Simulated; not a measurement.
**RbLuS2: Wannier functions and tight-binding models**

Where do the localised orbitals of RbLuS2 sit, how far are they spread, and how do the settings change that? The runs, in order: PBE, anion s p, 6×6×6; PBE, anion s p, 4×4×4; PBE, anion p, 6×6×6; PBE, metal d and anion p, 6×6×6; PBE, metal d, 6×6×6; r2SCAN, anion s p, 6×6×6; r2SCAN, anion p, 6×6×6; r2SCAN, metal d, 6×6×6; HSE06, anion s p, 6×6×6 (level, trial orbitals, Wannier mesh).

Method: plane waves, PAW.

1 further run of the same task is left out (it didn't finish).

### 1 Starting point

It takes space group R-3m (No. 166, trigonal). The conventional cell has a = 3.977 Å, b = 3.977 Å, c = 22.907 Å, α = 90.00°, β = 90.00°, γ = 120.00°. Rb (site symmetry -3m) has 6 S at 3.30 Å as nearest neighbours. Lu (site symmetry -3m) is surrounded by 6 S at 2.71 Å. S (site symmetry 3m) has 3 Lu at 2.71 Å and 3 Rb at 3.30 Å as nearest neighbours.

Structure file:

```cif
data_structure
_symmetry_space_group_name_H-M 'R-3m:H'
_symmetry_Int_Tables_number 166
_cell_length_a 3.9769
_cell_length_b 3.9769
_cell_length_c 22.9075
_cell_angle_alpha 90.000
_cell_angle_beta 90.000
_cell_angle_gamma 120.000
_cell_volume 313.75
loop_
_atom_site_label
_atom_site_type_symbol
_atom_site_symmetry_multiplicity
_atom_site_Wyckoff_symbol
_atom_site_fract_x
_atom_site_fract_y
_atom_site_fract_z
_atom_site_occupancy
Rb1 Rb 3 a 0.00000 0.00000 0.00000 1
Lu1 Lu 3 b 0.66667 0.33333 0.83333 1
S1 S 6 c 0.33333 0.66667 0.89639 1
```

The cell was relaxed beforehand with r2SCAN; those runs aren't shown. No run includes spin-orbit coupling, which matters for Lu.

### 2 PBE, anion s p, 6×6×6

The input, input.yaml:

```yaml
crystal:
  lattice:
    - [1.9884272488, 1.1480190074, 7.6358285434]
    - [-1.9884272488, 1.1480190074, 7.6358285434]
    - [0.0, -2.2960380147, 7.6358285434]
  atoms:
    - { symbol: Rb, position: [0.0, 0.0, 0.0] }
    - { symbol: Lu, position: [0.5, 0.5, 0.5] }
    - { symbol: S, position: [0.2297281989, 0.2297281989, 0.2297281989] }
    - { symbol: S, position: [0.7702718011, 0.7702718011, 0.7702718011] }
kpoints:
  mp_grid: { grid: [6, 6, 6] }
  band_path:
    path:
      - [[0.0, 0.0, 0.0], [0.5, 0.5, 0.5], [0.818263981874, 0.181736018126, 0.5]]
      - [[0.5, -0.181736018126, 0.181736018126], [0.5, 1.07501255003e-16, 9.490313786645e-17], [0.0, 0.0, 0.0], [0.340868009063, -0.340868009063, -1.303088958267e-17]]
      - [[0.659131990937, -5.094987178402e-17, 0.340868009063], [0.5, -9.948329811316e-17, 0.5], [0.0, 0.0, 0.0]]
    npoints: 10
hamiltonian:
  xc: pbe
scf:
  occupations: { method: fixed }
  n_extra_bands: 6
output:
  forces: false
  stress: false
  eigenvalues: true
  wannier:
    kmesh: [6, 6, 6]
    projections: [{ species: S, l: s, shell: 3 }, { species: S, l: p, shell: 3 }]
    minimise: true
    write_hr: true
    conv_tol: 1.0e-08
    max_iter: 3000
  write_density: true
  write_potential: true
  elf: true
  volumetric_format: npy
```

Started as:

```
> dft run input.yaml --threads 4 --pin off --max-ram 3686MiB --backend cpu --events-out ev --progress --plain --runs-dir out
```

Standard output:

```text
Warning: RAYON_NUM_THREADS=4 ignored (pool sized by the plan → 4); use --threads N
basis.fft_grid_basis auto: the FFT boxes are laid along the combinations [[1, -1, 0], [0, 1, 0], [0, -1, 1]] of the cell's own vectors, 3.977, 7.974 and 3.977 Å long. The dense box has 27×54×27 points. Along the cell's own vectors, as sized, it would have 54×54×54, 4.00 times as many. Of the 12 symmetry operations that the crystal satisfies within crystal.symmetry.tolerance (time reversal apart; of a slab, those that keep its plane) the dense box along the cell's own vectors carries 12, and the one as laid loses 8 of those. basis.fft_grid_basis: typed keeps the cell's own vectors: state it where this run's energies or levels are differenced outside the engine with another run's, or held beside a run that keeps those vectors. Those combinations have planes normal to reciprocal vector 3, as the cell's own vectors have. Each planar average written beside output.write_density, output.write_potential has a row for each plane of the box: 27. The volumetric files lie along those combinations, not along the cell's own vectors: a cube or XSF file states them, and fields.json those of NumPy files.
Lu: projections on atomic orbitals take those of the free atom [Kr 4d10] 4f14 5s2 5p6 5d1 6s2, of charge +0.00 (hamiltonian.pseudopotentials.projection_atoms); the dataset's partial waves leave at most 5.1e-5 of an orbital's norm unspanned inside its sphere
scf.n_extra_bands = 6 over 23 filled bands (N_el = 46.0): the run solves 29 bands
Engine: dft, aarch64-unknown-linux-gnu
Pseudopotentials: kind: paw
Pseudopotential: Rb, paw, valence charge 9, recommended cutoff 420 eV (normal), Rb.paw
Pseudopotential: Lu, paw, valence charge 25, recommended cutoff 420 eV (normal), Lu.paw
Pseudopotential: S, paw, valence charge 6, recommended cutoff 420 eV (normal), S.paw
Functional definition: PBE
  parameter kappa = 0.804
  parameter beta = 0.06672455060314922
  exchange = pbe_x(kappa = kappa, mu = beta*pi^2/3)
  correlation = pbe_c(beta = beta)
Crystal: 4 atoms, lattice volume = 104.584 Å³
Basis set: ecut = 420 eV, 2035 PW (Γ), FFT grids on a1−a2, a2, −a2+a3
Bands: 29, of which v1, the nominal top of the filled ones, is band 23 counted from 1 (22 counted from 0)
Symmetry: 12 space group operations
Space group: R-3m (ITA 166), of the structure as read, at distance tolerance 4.7e-5 Å
k-points: 32 of 216
Non-local potential: Rb, projectors of the file, l = 0: 3, l = 1: 2, l = 2: 2
Non-local potential: Lu, projectors of the file, l = 0: 3, l = 1: 2, l = 2: 2, l = 3: 3
Non-local potential: S, projectors of the file, l = 0: 2, l = 1: 2, l = 2: 2
PAW form: soft (Blöchl's): semilocal exchange-correlation on the pseudo side does not see the compensation charge
PAW one-centre angular grid: Rb, 110 points (default); XC on 64 Gauss nodes
PAW one-centre angular grid: Lu, 590 points (default); XC on 64 Gauss nodes
PAW one-centre angular grid: S, 110 points (default); XC on 64 Gauss nodes
Initial density: superposition of atomic densities (neutral atoms: chi_scale 0, normalization atom), corrected by the library's trained network
Initial wavefunctions: pseudopotential atomic-orbital guess
Functional: x = pbe(κ = 0.804, μ = 0.2195149727645171), c = pbe(β = 0.06672455060314922)
SCF iter   1: F=—  HF=-19811.180248 eV  |F-HF|=—  |Δ(HF+E_count)|=         —  Δρ=6.85e-4  dr2=6.20e-4  ethr=1.77e-3  ⟨swp⟩=5.7  Hψ=3740  notcnv=0  defer=95
preconditioner: auto → Resta (q_TF=auto, 2.379 Å⁻¹)  ε∞=5.8  [insulator: Δε(μ)=2.276 eV  Ē_g=9.919 eV  n_scr=28 (ndim 8)  ℏωp=21.8 eV  f_vac=0.052  ε∞_Penn≈5.8]
SCF iter   2: F=—  HF=-19811.178709 eV  |F-HF|=—  |Δ(HF+E_count)|=   1.54e-3  Δρ=8.42e-4  dr2=4.70e-4  ethr=1.35e-6  ⟨swp⟩=3.9  Hψ=3086  notcnv=0  defer=126
SCF iter   3: F=—  HF=-19811.177612 eV  |F-HF|=—  |Δ(HF+E_count)|=   1.10e-3  Δρ=2.90e-4  dr2=9.20e-5  ethr=1.02e-6  ⟨swp⟩=3.0  Hψ=2044  notcnv=0  defer=125
SCF iter   4: F=—  HF=-19811.177551 eV  |F-HF|=—  |Δ(HF+E_count)|=   6.08e-5  Δρ=8.99e-5  dr2=9.63e-6  ethr=2.00e-7  ⟨swp⟩=3.0  Hψ=2057  notcnv=0  defer=121
SCF iter   5: F=—  HF=-19811.177555 eV  |F-HF|=—  |Δ(HF+E_count)|=   3.72e-6  Δρ=3.53e-5  dr2=1.32e-6  ethr=2.09e-8  ⟨swp⟩=2.1  Hψ=1610  notcnv=0  defer=123
SCF iter   6: F=—  HF=-19811.177555 eV  |F-HF|=—  |Δ(HF+E_count)|=   5.54e-7  Δρ=1.49e-5  dr2=1.25e-7  ethr=2.86e-9  ⟨swp⟩=2.0  Hψ=1615  notcnv=0  defer=124
SCF iter   7: F=—  HF=-19811.177554 eV  |F-HF|=—  |Δ(HF+E_count)|=   1.43e-6  Δρ=5.85e-6  dr2=2.11e-8  ethr=2.17e-10  ⟨swp⟩=13.8  Hψ=6486  notcnv=0
SCF iter   8: F=-19811.177554 eV  HF=-19811.177554 eV  |F-HF|=6.62e-10  |Δ(HF+E_count)|=   1.16e-7  Δρ=8.11e-7  dr2=7.58e-10  ethr=4.59e-11  ⟨swp⟩=4.4  Hψ=3231  notcnv=0
SCF 1 converged in 8 iterations: F = -19811.177554 eV  dr2 = 7.58e-10
NSCF: frozen V_eff on 73 k-points
NSCF: frozen V_eff on 35 k-points
the Wannier pass solved 35 of the 216 points of its mesh, and has the states at the others by symmetry: states obtained by the crystal's operations at points that were solved too leave a residual of 3.70e-13 eV (read by the count's bands and the next), within 8.33e-6 eV
SCF converged after 8 iterations
Free energy (F): -19811.177554 eV
Harris-Foulkes:  -19811.177554 eV  (|F-HF|=6.62e-10)
Internal energy: -19811.177554 eV  (E = F + TS)
E sigma→0 (E₀):  -19811.177554 eV
Fermi energy:    7.159310 eV
--- Per-component energies (eV) ---
  E_band       = -163.904655
  E_kinetic    = 827.114985
  E_local      = -9844.978523  (includes V_loc(G=0)·N_el)
  E_nonlocal   = 805.622747
  E_hartree    = 4157.402878
  E_xc         = -545.960053
  E_vxc        = -573.952572  (∫ρ·V_xc dr)
  E_paw        = -11192.100531  (= ΣΔE_a)
  E_vpaw       = 307.483509  (= ΣTr[D̂ρ^β])
  E_aug_tail   = 0.000034  (compensation charges beyond the density's cutoff)
  E_ewald      = -4018.279090
  E_smearing   = -0.000000  (= −TS)
  E_closure    = -0.000000  (closes the sum)
  Σ components = -19811.177554   (vs F -19811.177554, Δ=0.00e0)
--- Band table (eV; the first three rows and the last of 32) ---
  k-point 0: bands = ["-47.8187", "-18.9274", "-18.5613", "-18.4504", "-18.4504", "-4.5600", "-4.1556", "-2.8166", "-2.8166", "-2.4049", "3.4107", "3.4107", "3.4306", "3.4491", "3.4667", "3.4667", "3.4993", "3.9270", "5.4474", "5.4474", "6.8797", "7.1593", "7.1593", "10.3236", "10.8743", "10.9075", "10.9075", "12.7401", "12.8902"]
  k-point 1: bands = ["-47.8180", "-18.9122", "-18.5550", "-18.4810", "-18.4570", "-4.4102", "-4.0749", "-2.9503", "-2.8554", "-2.5008", "3.4065", "3.4189", "3.4363", "3.4501", "3.4523", "3.4658", "3.4863", "4.2369", "5.1615", "5.5393", "6.0980", "6.8363", "6.8700", "10.5467", "10.9327", "11.4630", "11.7870", "12.4150", "13.0725"]
  k-point 2: bands = ["-47.8166", "-18.8816", "-18.5460", "-18.5376", "-18.4703", "-4.1657", "-3.8902", "-3.1164", "-2.9314", "-2.6925", "3.4165", "3.4240", "3.4313", "3.4529", "3.4634", "3.4674", "3.4713", "4.2654", "4.7996", "5.3995", "5.6808", "6.3784", "6.4810", "10.0749", "11.6662", "12.1518", "12.3624", "12.9014", "13.5025"]
  k-point 31: bands = ["-47.8187", "-18.9284", "-18.5602", "-18.4504", "-18.4504", "-4.8063", "-3.6638", "-2.8167", "-2.8167", "-2.7011", "3.4084", "3.4100", "3.4100", "3.4489", "3.4666", "3.4666", "3.4993", "4.3875", "5.4857", "5.4857", "6.0812", "7.0693", "7.0693", "10.9358", "10.9719", "10.9719", "11.1916", "12.5333", "13.3778"]
Wannier search: line search 1 of at most 3000: gauge-dependent spread (as the search counts it) 2.3266566 Å², largest recent change 7.1e-1 Å² and fall left 2.2e-2 Å² against conv_tol 1.0e-8 Å², 0 stops escaped
```

Run time: 5.1 s. Hardware: 4 threads of Arm Neoverse V2, shared host; peak memory 0.53 GiB.

wannier.win, as written (k points left out):

```
! dft wannier90 interface
! projections by site (counted from 0) and shell: 2 3S, 3 3S, 2 3P, 3 3P
! states of the run's bands (counted from 1): 6-7, 18-23
! their least projectability: 0.5273
num_bands = 8
num_wann  = 8
num_iter  = 2000
conv_tol = 1e-8
conv_window = 5
guiding_centres = true
write_hr = true

begin unit_cell_cart
Ang
  1.9884272488069281  1.1480190073793335  7.635828543397494
  -1.9884272488069281  1.1480190073793335  7.635828543397494
  0.0  -2.2960380147086674  7.635828543405012
end unit_cell_cart

begin atoms_frac
Rb  0.0  0.0  0.0
Lu  0.5  0.5  0.5
S  0.2297281989  0.2297281989  0.2297281989
S  0.7702718011  0.7702718011  0.7702718011
end atoms_frac

mp_grid = 6 6 6
```

wannier.win names the bands that the functions span: 6-7, 18-23 (counted from 1; 23 are filled).

The head of wannier.spreads.toml:

```toml
omega_i_ang2 = 18.405266903158576
omega_d_ang2 = 0.025475840780597243
omega_od_ang2 = 1.478780633506542
omega_total_ang2 = 19.909523377445716
least_projectability = 0.5272565669047559
b_vectors_match_mmn = true
n_iter = 30
converged = true
rejected_fitted_steps = 0
```

The functions (centres in Å, on-site energies from the top of the filled bands):

| n | x | y | z | spread (Å²) | on-site (eV) | nearest atoms | distance (Å) |
| --- | --- | --- | --- | --- | --- | --- | --- |
| 1 | 0.000 | 0.000 | 5.874 | 1.912 | -6.414 | S3 | 0.61 |
| 2 | 0.000 | 0.000 | 17.033 | 1.912 | -6.414 | S4 | 0.61 |
| 3 | -0.336 | -0.194 | 5.086 | 2.681 | -3.259 | S3 | 0.43 |
| 4 | 0.336 | -0.194 | 5.086 | 2.681 | -3.259 | S3 | 0.43 |
| 5 | 0.000 | 0.388 | 5.086 | 2.681 | -3.259 | S3 | 0.43 |
| 6 | -0.336 | 0.194 | 17.822 | 2.681 | -3.259 | S4 | 0.43 |
| 7 | 0.336 | 0.194 | 17.822 | 2.681 | -3.259 | S4 | 0.43 |
| 8 | 0.000 | -0.388 | 17.822 | 2.681 | -3.259 | S4 | 0.43 |

The largest hoppings ⟨m, 0|H|n, R⟩, one of each Hermitian pair (signs follow the phases of the functions):

| m | n | R | distance (Å) | t (eV) |
| --- | --- | --- | --- | --- |
| 2 | 8 | 0 0 0 | 0.88 | 2.756 |
| 1 | 4 | 0 0 0 | 0.88 | -2.756 |
| 1 | 5 | 0 0 0 | 0.88 | -2.756 |
| 1 | 3 | 0 0 0 | 0.88 | 2.756 |
| 2 | 7 | 0 0 0 | 0.88 | -2.756 |
| 2 | 6 | 0 0 0 | 0.88 | -2.756 |
| 7 | 8 | 0 0 0 | 0.67 | 1.559 |
| 6 | 8 | 0 0 0 | 0.67 | 1.559 |
| 4 | 5 | 0 0 0 | 0.67 | -1.559 |
| 3 | 4 | 0 0 0 | 0.67 | 1.559 |
| 3 | 5 | 0 0 0 | 0.67 | 1.559 |
| 6 | 7 | 0 0 0 | 0.67 | -1.559 |
| 6 | 4 | 0 2 0 | 4.58 | -0.413 |
| 8 | 5 | 0 0 2 | 4.58 | 0.413 |

Interpolated bands at the corners of the path, eV from the top of the filled bands:

| point | e1 | e2 | e3 | e4 | e5 | e6 | e7 | e8 |
| --- | --- | --- | --- | --- | --- | --- | --- | --- |
| Γ | -11.72 | -11.31 | -3.23 | -1.71 | -1.71 | -0.28 | 0.00 | 0.00 |
| T | -11.97 | -10.82 | -2.77 | -1.67 | -1.67 | -1.08 | -0.09 | -0.09 |
| H_2 | -11.07 | -11.02 | -2.79 | -2.48 | -2.26 | -1.37 | -1.31 | -1.28 |
| H_0 | -11.07 | -11.02 | -2.79 | -2.48 | -2.26 | -1.37 | -1.31 | -1.28 |
| L | -11.34 | -10.78 | -3.33 | -2.43 | -1.45 | -1.37 | -1.23 | -0.93 |
| Γ | -11.72 | -11.31 | -3.23 | -1.71 | -1.71 | -0.28 | 0.00 | 0.00 |
| S_0 | -11.05 | -11.03 | -2.80 | -2.47 | -2.26 | -1.38 | -1.34 | -1.25 |
| S_2 | -11.05 | -11.03 | -2.80 | -2.47 | -2.26 | -1.38 | -1.34 | -1.25 |
| F | -11.22 | -10.99 | -3.56 | -2.16 | -1.68 | -1.54 | -0.82 | -0.81 |
| Γ | -11.72 | -11.31 | -3.23 | -1.71 | -1.71 | -0.28 | 0.00 | 0.00 |

Along the path each interpolated band stays within 0.00, 0.00, 0.01, 0.02, 0.02, 0.02, 0.01, 0.01 eV of the nearest computed level, from the lowest band up.

The maps below are laid out on this run's own conventional cell (a, b, c = 3.977, 3.977, 22.907 Å).

Density in a lattice plane of the grid's cell (edges 3.98 and 22.91 Å, at 0.000 of the third edge), which holds Rb and Lu and S.

Ten even steps from '0' (0.01 e/Å³) to '9' (47.47 e/Å³):
```
000000
000000
000000
000000
000000
000000
000000
000000
000000
910001
000000
000000
000000
000000
000000
000000
000000
000000
000000
000000
```
Columns run along the first of these edges and rows up along the second, over one cell in 6 and 20 even steps from the bottom left corner. Atoms in the plane (fractional): Rb at (0.00, 0.00), Lu at (1.00, 0.50), S at (0.00, 0.23), S at (0.00, 0.77).

ELF in the same plane.

Ten even steps from ' ' (0.00) to '@' (0.86):
```
##--  ==  --
  ..%%@@##..
..  ......  
%%@@--  --@@
##@@##  ##@@
**::  --  ::
    --**--  
  ..--==--..
..  ##%%##  
@@@@  ..  @@
..  ##%%##  
  ..--==--..
    --**--  
**::  --  ::
##@@##  ##@@
%%@@--  --@@
..  ......  
  ..##@@%%..
##--  ==  --
  @@++  ++@@
```
Columns run along the first of these edges and rows up along the second, over one cell in 6 and 20 even steps from the bottom left corner. Atoms in the plane (fractional): Rb at (0.00, 0.00), Lu at (1.00, 0.50), S at (0.00, 0.23), S at (0.00, 0.77).

Both are smooth fields of the valence electrons: close to the nuclei they are not physical.

Maxima of ELF outside the ion cores: 0.89 in the shell around S, 0.9 Å from S; 0.89 beside S, off the lines to its neighbours, 0.9 Å from S.

### 3 PBE, anion s p, 4×4×4

input.yaml: that of step 2 with these lines changed.

```diff
@@ -28,3 +28,3 @@
   wannier:
-    kmesh: [6, 6, 6]
+    kmesh: [4, 4, 4]
     projections: [{ species: S, l: s, shell: 3 }, { species: S, l: p, shell: 3 }]
@@ -34,5 +34 @@
     max_iter: 3000
-  write_density: true
-  write_potential: true
-  elf: true
-  volumetric_format: npy
```

Started as:

```
> dft run input.yaml --threads 4 --pin off --max-ram 3686MiB --backend cpu --events-out ev --progress --plain --runs-dir out
```

Standard output, shortened:

```text
Warning: RAYON_NUM_THREADS=4 ignored (pool sized by the plan → 4); use --threads N
[...]
Lu: projections on atomic orbitals take those of the free atom [Kr 4d10] 4f14 5s2 5p6 5d1 6s2, of charge +0.00 (hamiltonian.pseudopotentials.projection_atoms); the dataset's partial waves leave at most 5.1e-5 of an orbital's norm unspanned inside its sphere
scf.n_extra_bands = 6 over 23 filled bands (N_el = 46.0): the run solves 29 bands
[...]
[... 1 set-up line as earlier in the session ...]
[...]
SCF converged after 8 iterations
Free energy (F): -19811.177554 eV
[...]
E sigma→0 (E₀):  -19811.177554 eV
Fermi energy:    7.159307 eV
[...]
--- Band table (eV; the first three rows and the last of 32) ---
[...]
Wannier search: line search 1 of at most 3000: gauge-dependent spread (as the search counts it) 2.3663809 Å², largest recent change 6.4e-1 Å² and fall left 6.0e-2 Å² against conv_tol 1.0e-8 Å², 0 stops escaped
```

Wall time 3.5 s (4 threads of Arm Neoverse V2, shared host); peak memory 0.42 GiB.

wannier.win names the bands that the functions span: 6-7, 18-23 (counted from 1; 23 are filled).

The head of wannier.spreads.toml:

```toml
omega_i_ang2 = 16.749242390987376
omega_d_ang2 = 0.022745226775833596
omega_od_ang2 = 1.5212906781345286
omega_total_ang2 = 18.29327829589774
least_projectability = 0.5272572292173102
b_vectors_match_mmn = true
n_iter = 32
converged = true
rejected_fitted_steps = 0
```

The functions (centres in Å, on-site energies from the top of the filled bands):

| n | x | y | z | spread (Å²) | on-site (eV) | nearest atoms | distance (Å) |
| --- | --- | --- | --- | --- | --- | --- | --- |
| 1 | 0.000 | 0.000 | 5.872 | 1.790 | -6.342 | S3 | 0.61 |
| 2 | 0.000 | 0.000 | 17.035 | 1.790 | -6.342 | S4 | 0.61 |
| 3 | 0.349 | -0.202 | 5.083 | 2.452 | -3.281 | S3 | 0.44 |
| 4 | -0.349 | -0.202 | 5.083 | 2.452 | -3.281 | S3 | 0.44 |
| 5 | 0.000 | 0.403 | 5.083 | 2.452 | -3.281 | S3 | 0.44 |
| 6 | -0.349 | 0.202 | 17.824 | 2.452 | -3.281 | S4 | 0.44 |
| 7 | 0.349 | 0.202 | 17.824 | 2.452 | -3.281 | S4 | 0.44 |
| 8 | 0.000 | -0.403 | 17.824 | 2.452 | -3.281 | S4 | 0.44 |

Along the path each interpolated band stays within 0.01, 0.02, 0.06, 0.06, 0.07, 0.09, 0.06, 0.04 eV of the nearest computed level, from the lowest band up.

(Continued in part 2 of 4.)
